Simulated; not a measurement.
# C3H7BO2: a spread of methods and bases

How do the results and run time of C3H7BO2 respond when the settings are drawn wide?

Method: the settings change from run to run; program: unnamed code, Gaussian basis.

### Step 1. The geometry

An earlier PBE0-D4 in a triple-zeta def2 set relaxation fixed the geometry.

13 atoms, charge 0, spin multiplicity 1.

Atoms are counted from 1 here; the program's logs count them from 0.

Bond lengths: C1–B2 1.554 Å, C1–H7 1.091 Å, C1–H8 1.095 Å, C1–H9 1.097 Å, B2–O3 1.376 Å, B2–H10 1.196 Å, O3–C4 1.369 Å, C4–C5 1.494 Å, C4–O6 1.193 Å, C5–H11 1.087 Å, C5–H12 1.092 Å, C5–H13 1.092 Å. Angles: B2–C1–H7 114.1°, B2–C1–H8 110.5°, B2–C1–H9 109.0°, H7–C1–H8 109.2°, H7–C1–H9 108.6°, H8–C1–H9 105.0°, C1–B2–O3 118.3°, C1–B2–H10 123.2°, O3–B2–H10 118.5°, B2–O3–C4 122.6°, O3–C4–C5 111.1°, O3–C4–O6 122.8°, C5–C4–O6 126.0°, C4–C5–H11 110.0°, C4–C5–H12 109.5°, C4–C5–H13 109.7°, H11–C5–H12 110.3°, H11–C5–H13 110.3° and more.

### Step 2. r2SCAN50/def2-TZVPD

Set apart from the defaults: charge +1, multiplicity 2, restricted open-shell orbitals, atoms shaken by 0.15 Å.

Input file in.yaml:

```yaml
crystal:
  periodic: [false, false, false]
  atoms:
    - {symbol: C, position_ang: [-1.946850, -1.341836, 0.390518]}
    - {symbol: B, position_ang: [-1.339612, 0.291679, -0.174326]}
    - {symbol: O, position_ang: [-0.025685, -0.356900, -0.143551]}
    - {symbol: C, position_ang: [1.297066, 0.810635, -0.380016]}
    - {symbol: C, position_ang: [2.258974, 0.444282, 0.436938]}
    - {symbol: O, position_ang: [0.437322, 1.536013, -1.360998]}
    - {symbol: H, position_ang: [-1.593077, -2.332174, 0.342297]}
    - {symbol: H, position_ang: [-2.655098, -0.878118, 1.119562]}
    - {symbol: H, position_ang: [-2.576658, -1.545928, -0.653284]}
    - {symbol: H, position_ang: [-1.736390, 1.029649, -0.532942]}
    - {symbol: H, position_ang: [3.082375, 1.405093, 0.435642]}
    - {symbol: H, position_ang: [2.684885, -0.229431, 0.380408]}
    - {symbol: H, position_ang: [2.032936, 1.103280, 1.175030]}
basis:
  gaussian: {orbitals: def2-TZVPD}
total_charge: 1
magnetization: {spin_polarized: false, initial_magnetization: 1}
hamiltonian: {xc: {name: r2SCAN50}}
output: {forces: true}
```

Run with:

```sh
> dft run in.yaml --threads 4 --pin off --events-out ev --progress --plain --max-ram 10444MiB
```

Standard output, shortened:

```text
Functional definition: r2SCAN50
  name "r2SCAN50"
  cite "Bursch, Neugebauer, Ehlert & Grimme, J. Chem. Phys. 156, 134105 (2022) doi:10.1063/5.0086040"
  cite "Furness, Kaplan, Ning, Perdew & Sun, J. Phys. Chem. Lett. 11, 8208 (2020) doi:10.1021/acs.jpclett.0c02405"
  cite "Furness, Kaplan, Ning, Perdew & Sun, J. Phys. Chem. Lett. 11, 9248 (2020) doi:10.1021/acs.jpclett.0c03077"
  parent r2scan
[...]
1665 factors; their error is unknown
[...]
mean field -7970.77022781 eV, -292.9204030899 hartree, gradient 5.9e-5 eV, S^2 0.750000; 0 other end points of the search recorded, 0 dependent functions left out
[...]
reference -7970.77024022 eV, -292.9204035460 hartree; 23, 22 occupied and 268, 269 virtual orbitals, 1665 factors
Total energy: -7970.77024022 eV, -292.9204035460 hartree
Atom 0 at    -1.946850    -1.341836     0.390518 Å, force    -4.079876     2.223541    -3.719246 eV/Å
Atom 1 at    -1.339612     0.291679    -0.174326 Å, force    12.023520   -17.029524     4.929689 eV/Å
Atom 2 at    -0.025685    -0.356900    -0.143551 Å, force    -3.480159     3.412081     0.587761 eV/Å
Atom 3 at     1.297066     0.810635    -0.380016 Å, force   -13.830904     3.929627   -11.207372 eV/Å
Atom 4 at     2.258974     0.444282     0.436938 Å, force    -6.058151    23.164459     0.317035 eV/Å
Atom 5 at     0.437322     1.536013    -1.360998 Å, force     8.915409    -4.185556     7.803944 eV/Å
Atom 6 at    -1.593077    -2.332174     0.342297 Å, force     1.372109    -0.574967     1.483036 eV/Å
Atom 7 at    -2.655098    -0.878118     1.119562 Å, force     0.971563    -1.162171     0.083018 eV/Å
Atom 8 at    -2.576658    -1.545928    -0.653284 Å, force     1.373424     1.534908     2.089495 eV/Å
Atom 9 at    -1.736390     1.029649    -0.532942 Å, force    -6.720154    11.650696    -4.877824 eV/Å
Atom 10 at     3.082375     1.405093     0.435642 Å, force    -1.190693    -2.309665    -1.452901 eV/Å
Atom 11 at     2.684885    -0.229431     0.380408 Å, force    12.096204   -21.116327    -0.494118 eV/Å
Atom 12 at     2.032936     1.103280     1.175030 Å, force    -1.392293     0.462898     4.457484 eV/Å
Dipole moment:     0.075051    -0.184791     0.751101 e Å
```

Run time: 9 s. Hardware: 4 threads of Intel Xeon 6975P-C, shared host; peak memory 1.2 GiB.

Largest force 24.341 eV/Å.

### Step 3. PBE0/6-31G

Set apart from the defaults: atoms shaken by 0.15 Å, the search for lower states set to full.

Input file in.yaml:

```yaml
crystal:
  periodic: [false, false, false]
  atoms:
    - {symbol: C, position_ang: [-1.964036, -1.368611, 0.188818]}
    - {symbol: B, position_ang: [-1.091595, -0.194879, -0.173482]}
    - {symbol: O, position_ang: [0.036071, -0.100846, 0.060624]}
    - {symbol: C, position_ang: [0.862136, 0.738424, -0.525923]}
    - {symbol: C, position_ang: [2.347442, 0.695867, 0.507101]}
    - {symbol: O, position_ang: [0.896680, 1.497254, -1.564930]}
    - {symbol: H, position_ang: [-1.394370, -2.063277, 0.579125]}
    - {symbol: H, position_ang: [-2.963770, -0.997620, 0.864756]}
    - {symbol: H, position_ang: [-2.456928, -1.728415, -0.737182]}
    - {symbol: H, position_ang: [-1.622569, 0.882111, -0.493473]}
    - {symbol: H, position_ang: [2.812916, 1.521729, -0.340182]}
    - {symbol: H, position_ang: [2.995972, -0.276385, 0.350485]}
    - {symbol: H, position_ang: [2.037148, 1.193810, 1.408068]}
basis:
  gaussian: {orbitals: 6-31G}
hamiltonian: {xc: {name: PBE0}}
scf: {lower_state_search: full}
```

Launched as before.

Standard output:

```text
Functional definition: PBE0
  name "PBE0"
  cite "Adamo & Barone, J. Chem. Phys. 110, 6158 (1999) doi:10.1063/1.478522"
  cite "Perdew, Burke & Ernzerhof, Phys. Rev. Lett. 77, 3865 (1996) doi:10.1103/PhysRevLett.77.3865"
  parent pbe
  parameter a = 0.25
  parameter kappa = 0.804
  parameter beta = 0.06672455060314922
  exchange = (1 - a)*pbe_x(kappa = kappa, mu = beta*pi^2/3) + a*exact_x
  correlation = pbe_c(beta = beta)
881 factors; integrals over basis functions are off by at most 2.5e-4 eV
mean field evaluation 1: about -7970.8845 eV, gradient 6.5e1 eV
mean field evaluation 2: about -7971.1614 eV, gradient 6.5e1 eV
mean field evaluation 4: about -7978.2482 eV, gradient 2.9e1 eV
mean field evaluation 8: about -7979.9846 eV, gradient 3.7e-1 eV
mean field evaluation 16: about -7979.9938 eV, gradient 2.1e-4 eV
mean field -7979.99381750 eV, -293.2593637589 hartree, gradient 4.6e-5 eV, S^2 0.000000; 0 other end points of the search recorded, 0 dependent functions left out
reference -7979.99383668 eV, -293.2593644640 hartree; 23, 23 occupied and 45, 45 virtual orbitals, 881 factors
Total energy: -7979.99383668 eV, -293.2593644640 hartree
```

It took 0.5 s on 4 threads of Intel Xeon 6975P-C, shared host.

### Step 4. SPW92/6-31G*

Set apart from the defaults: unrestricted orbitals.

Input file in.yaml:

```yaml
crystal:
  periodic: [false, false, false]
  atoms:
    - {symbol: C, position_ang: [-2.059066, -1.347629, 0.172199]}
    - {symbol: B, position_ang: [-1.211057, -0.092714, -0.173409]}
    - {symbol: O, position_ang: [0.156938, -0.174919, -0.049104]}
    - {symbol: C, position_ang: [0.998741, 0.809142, -0.493788]}
    - {symbol: C, position_ang: [2.271679, 0.821314, 0.287867]}
    - {symbol: O, position_ang: [0.732771, 1.520995, -1.412878]}
    - {symbol: H, position_ang: [-1.472646, -2.201605, 0.514502]}
    - {symbol: H, position_ang: [-2.814488, -1.104064, 0.926821]}
    - {symbol: H, position_ang: [-2.629520, -1.648102, -0.715213]}
    - {symbol: H, position_ang: [-1.691070, 0.949078, -0.511902]}
    - {symbol: H, position_ang: [2.940416, 1.583966, -0.102453]}
    - {symbol: H, position_ang: [2.743425, -0.161730, 0.231057]}
    - {symbol: H, position_ang: [2.054374, 1.011467, 1.341199]}
basis:
  gaussian: {orbitals: "6-31G*"}
magnetization: {spin_polarized: true, initial_magnetization: 0}
hamiltonian: {xc: {name: SPW92}}
```

The command is unchanged.

Standard output:

```text
Functional definition: SPW92
  name "SPW92"
  cite "Dirac, Proc. Camb. Phil. Soc. 26, 376 (1930) doi:10.1017/S0305004100016108"
  cite "Slater, Phys. Rev. 81, 385 (1951) doi:10.1103/PhysRev.81.385"
  cite "Perdew & Wang, Phys. Rev. B 45, 13244 (1992) doi:10.1103/PhysRevB.45.13244"
  exchange = slater_x
  correlation = pw_c
1220 factors; their error is unknown
mean field evaluation 1: about -7917.0084 eV, gradient 5.6e1 eV
mean field evaluation 2: about -7897.8541 eV, gradient 8.7e1 eV
mean field evaluation 4: about -7929.6408 eV, gradient 6.2e0 eV
mean field evaluation 8: about -7929.7855 eV, gradient 1.7e-1 eV
mean field evaluation 16: about -7929.7029 eV, gradient 5.7e-4 eV
mean field -7929.70287828 eV, -291.4112058311 hartree, gradient 2.6e-5 eV, S^2 0.000000; 0 other end points of the search recorded, 0 dependent functions left out
reference -7929.70290082 eV, -291.4112066595 hartree; 23, 23 occupied and 81, 81 virtual orbitals, 1220 factors
Total energy: -7929.70290082 eV, -291.4112066595 hartree
```

It took 0.4 s on 4 threads of Intel Xeon 6975P-C, shared host.

⟨S²⟩ 0.000.

### Step 5. LC-wPBE/def2-SVP

Set apart from the defaults: a grid of angular degree 23, high accuracy.

Edit in.yaml of step 4 so:

```diff
@@ -17,4 +17,5 @@
 basis:
-  gaussian: {orbitals: "6-31G*"}
-magnetization: {spin_polarized: true, initial_magnetization: 0}
-hamiltonian: {xc: {name: SPW92}}
+  gaussian: {orbitals: def2-SVP, final_grid: {core_spheres: 8, valence_spheres: 7, degree: 23}}
+hamiltonian: {xc: {name: LC-wPBE}}
+accuracy: high
+output: {forces: true}
```

Same command.

Standard output, shortened:

```text
Functional definition: LC-wPBE
  name "LC-wPBE"
  cite "Vydrov & Scuseria, J. Chem. Phys. 125, 234109 (2006) doi:10.1063/1.2409292"
  cite "Heyd & Scuseria, J. Chem. Phys. 120, 7274 (2004) doi:10.1063/1.1668634"
  cite "Ernzerhof & Perdew, J. Chem. Phys. 109, 3313 (1998) doi:10.1063/1.476928"
  cite "Perdew, Burke & Ernzerhof, Phys. Rev. Lett. 77, 3865 (1996) doi:10.1103/PhysRevLett.77.3865"
  parent pbe
[...]
2918 factors; integrals over basis functions are off by at most 2.2e-8 eV
675 factors; integrals over basis functions are off by at most 2.8e-9 eV
[...]
mean field -7986.31575008 eV, -293.4916904961 hartree, gradient 1.4e-8 eV, S^2 0.000000; 0 other end points of the search recorded, 0 dependent functions left out
[...]
reference -7986.31575008 eV, -293.4916904961 hartree; 23, 23 occupied and 96, 96 virtual orbitals, 2918 factors
[...]
Atom 3 at     0.998741     0.809142    -0.493788 Å, force     0.000167    -0.047100    -0.010533 eV/Å
Atom 4 at     2.271679     0.821314     0.287867 Å, force    -0.104090    -0.034143    -0.025180 eV/Å
Atom 5 at     0.732771     1.520995    -1.412878 Å, force    -0.054810    -0.034033     0.019363 eV/Å
Atom 6 at    -1.472646    -2.201605     0.514502 Å, force     0.152713    -0.160261     0.070002 eV/Å
Atom 7 at    -2.814488    -1.104064     0.926821 Å, force    -0.121328     0.070397     0.141053 eV/Å
Atom 8 at    -2.629520    -1.648102    -0.715213 Å, force    -0.078173    -0.031755    -0.162364 eV/Å
Atom 9 at    -1.691070     0.949078    -0.511902 Å, force    -0.105731     0.262149    -0.083075 eV/Å
Atom 10 at     2.940416     1.583966    -0.102453 Å, force     0.159888     0.192880    -0.101640 eV/Å
Atom 11 at     2.743425    -0.161730     0.231057 Å, force     0.088808    -0.193785    -0.023258 eV/Å
Atom 12 at     2.054374     1.011467     1.341199 Å, force    -0.049435     0.044988     0.204499 eV/Å
Dipole moment:     0.147544    -0.222576     0.377036 e Å
```

Run time: 1.8 s. Hardware: 4 threads of Intel Xeon 6975P-C, shared host; peak memory 0.45 GiB.

Largest force 0.295 eV/Å, dipole 2.22 D.

### Step 6. r2SCANh/def2-TZVPD

Options: charge +1, multiplicity 2, atoms shaken by 0.08 Å, D3(BJ) with three-body dispersion.

Input file in.yaml:

```yaml
crystal:
  periodic: [false, false, false]
  atoms:
    - {symbol: C, position_ang: [-2.142841, -1.497265, 0.107425]}
    - {symbol: B, position_ang: [-1.087785, -0.151410, -0.186709]}
    - {symbol: O, position_ang: [0.163520, -0.071703, 0.031270]}
    - {symbol: C, position_ang: [0.902960, 0.933200, -0.510472]}
    - {symbol: C, position_ang: [2.355759, 0.881075, 0.422854]}
    - {symbol: O, position_ang: [0.816787, 1.556530, -1.444959]}
    - {symbol: H, position_ang: [-1.511511, -2.178632, 0.606728]}
    - {symbol: H, position_ang: [-2.840500, -1.185716, 0.894643]}
    - {symbol: H, position_ang: [-2.623274, -1.620403, -0.652918]}
    - {symbol: H, position_ang: [-1.709257, 1.001755, -0.456668]}
    - {symbol: H, position_ang: [2.999001, 1.647766, -0.009864]}
    - {symbol: H, position_ang: [2.765354, -0.107700, 0.261201]}
    - {symbol: H, position_ang: [2.100784, 1.027166, 1.382988]}
basis:
  gaussian: {orbitals: def2-TZVPD}
total_charge: 1
magnetization: {spin_polarized: true, initial_magnetization: 1}
hamiltonian: {xc: {name: r2SCANh}, dispersion: d3bjatm}
output: {forces: true}
```

Launched as before.

Standard output, shortened:

```text
Functional definition: r2SCANh
  name "r2SCANh"
  cite "Bursch, Neugebauer, Ehlert & Grimme, J. Chem. Phys. 156, 134105 (2022) doi:10.1063/5.0086040"
  cite "Furness, Kaplan, Ning, Perdew & Sun, J. Phys. Chem. Lett. 11, 8208 (2020) doi:10.1021/acs.jpclett.0c02405"
  cite "Furness, Kaplan, Ning, Perdew & Sun, J. Phys. Chem. Lett. 11, 9248 (2020) doi:10.1021/acs.jpclett.0c03077"
  parent r2scan
[...]
1412 factors; their error is unknown
[...]
mean field -7982.88309860 eV, -293.3655428810 hartree, gradient 4.8e-5 eV, S^2 0.757656; 1 other end points of the search recorded, 0 dependent functions left out
[...]
reference -7982.88311554 eV, -293.3655435034 hartree; 23, 22 occupied and 268, 269 virtual orbitals, 1412 factors
Total energy: -7982.94902349 eV, -293.3679655761 hartree
Atom 0 at    -2.142841    -1.497265     0.107425 Å, force     5.280695     4.025002     9.184331 eV/Å
[...]
Atom 3 at     0.902960     0.933200    -0.510472 Å, force     6.227375    -1.472852     5.100338 eV/Å
Atom 4 at     2.355759     0.881075     0.422854 Å, force    -0.701459     0.444445    -4.681892 eV/Å
Atom 5 at     0.816787     1.556530    -1.444959 Å, force    -1.397935     2.198286    -3.829945 eV/Å
Atom 6 at    -1.511511    -2.178632     0.606728 Å, force     0.922510    -1.342689    -0.283448 eV/Å
Atom 7 at    -2.840500    -1.185716     0.894643 Å, force     0.071880     0.478781    -0.196906 eV/Å
Atom 8 at    -2.623274    -1.620403    -0.652918 Å, force    -5.084078    -2.069558    -9.073379 eV/Å
Atom 9 at    -1.709257     1.001755    -0.456668 Å, force     0.298097    -1.957088     0.194371 eV/Å
Atom 10 at     2.999001     1.647766    -0.009864 Å, force    -0.132347    -0.077435     0.252416 eV/Å
Atom 11 at     2.765354    -0.107700     0.261201 Å, force    -0.200417    -0.305949    -0.234413 eV/Å
Atom 12 at     2.100784     1.027166     1.382988 Å, force    -0.972954     0.650001     3.412428 eV/Å
Dipole moment:    -0.358297    -0.364332     0.346735 e Å
```

It took 14 s on 4 threads of Intel Xeon 6975P-C, shared host; peak memory 1.1 GiB.

Largest force 11.333 eV/Å, ⟨S²⟩ 0.758.

(Continued in part 2 of 2.)
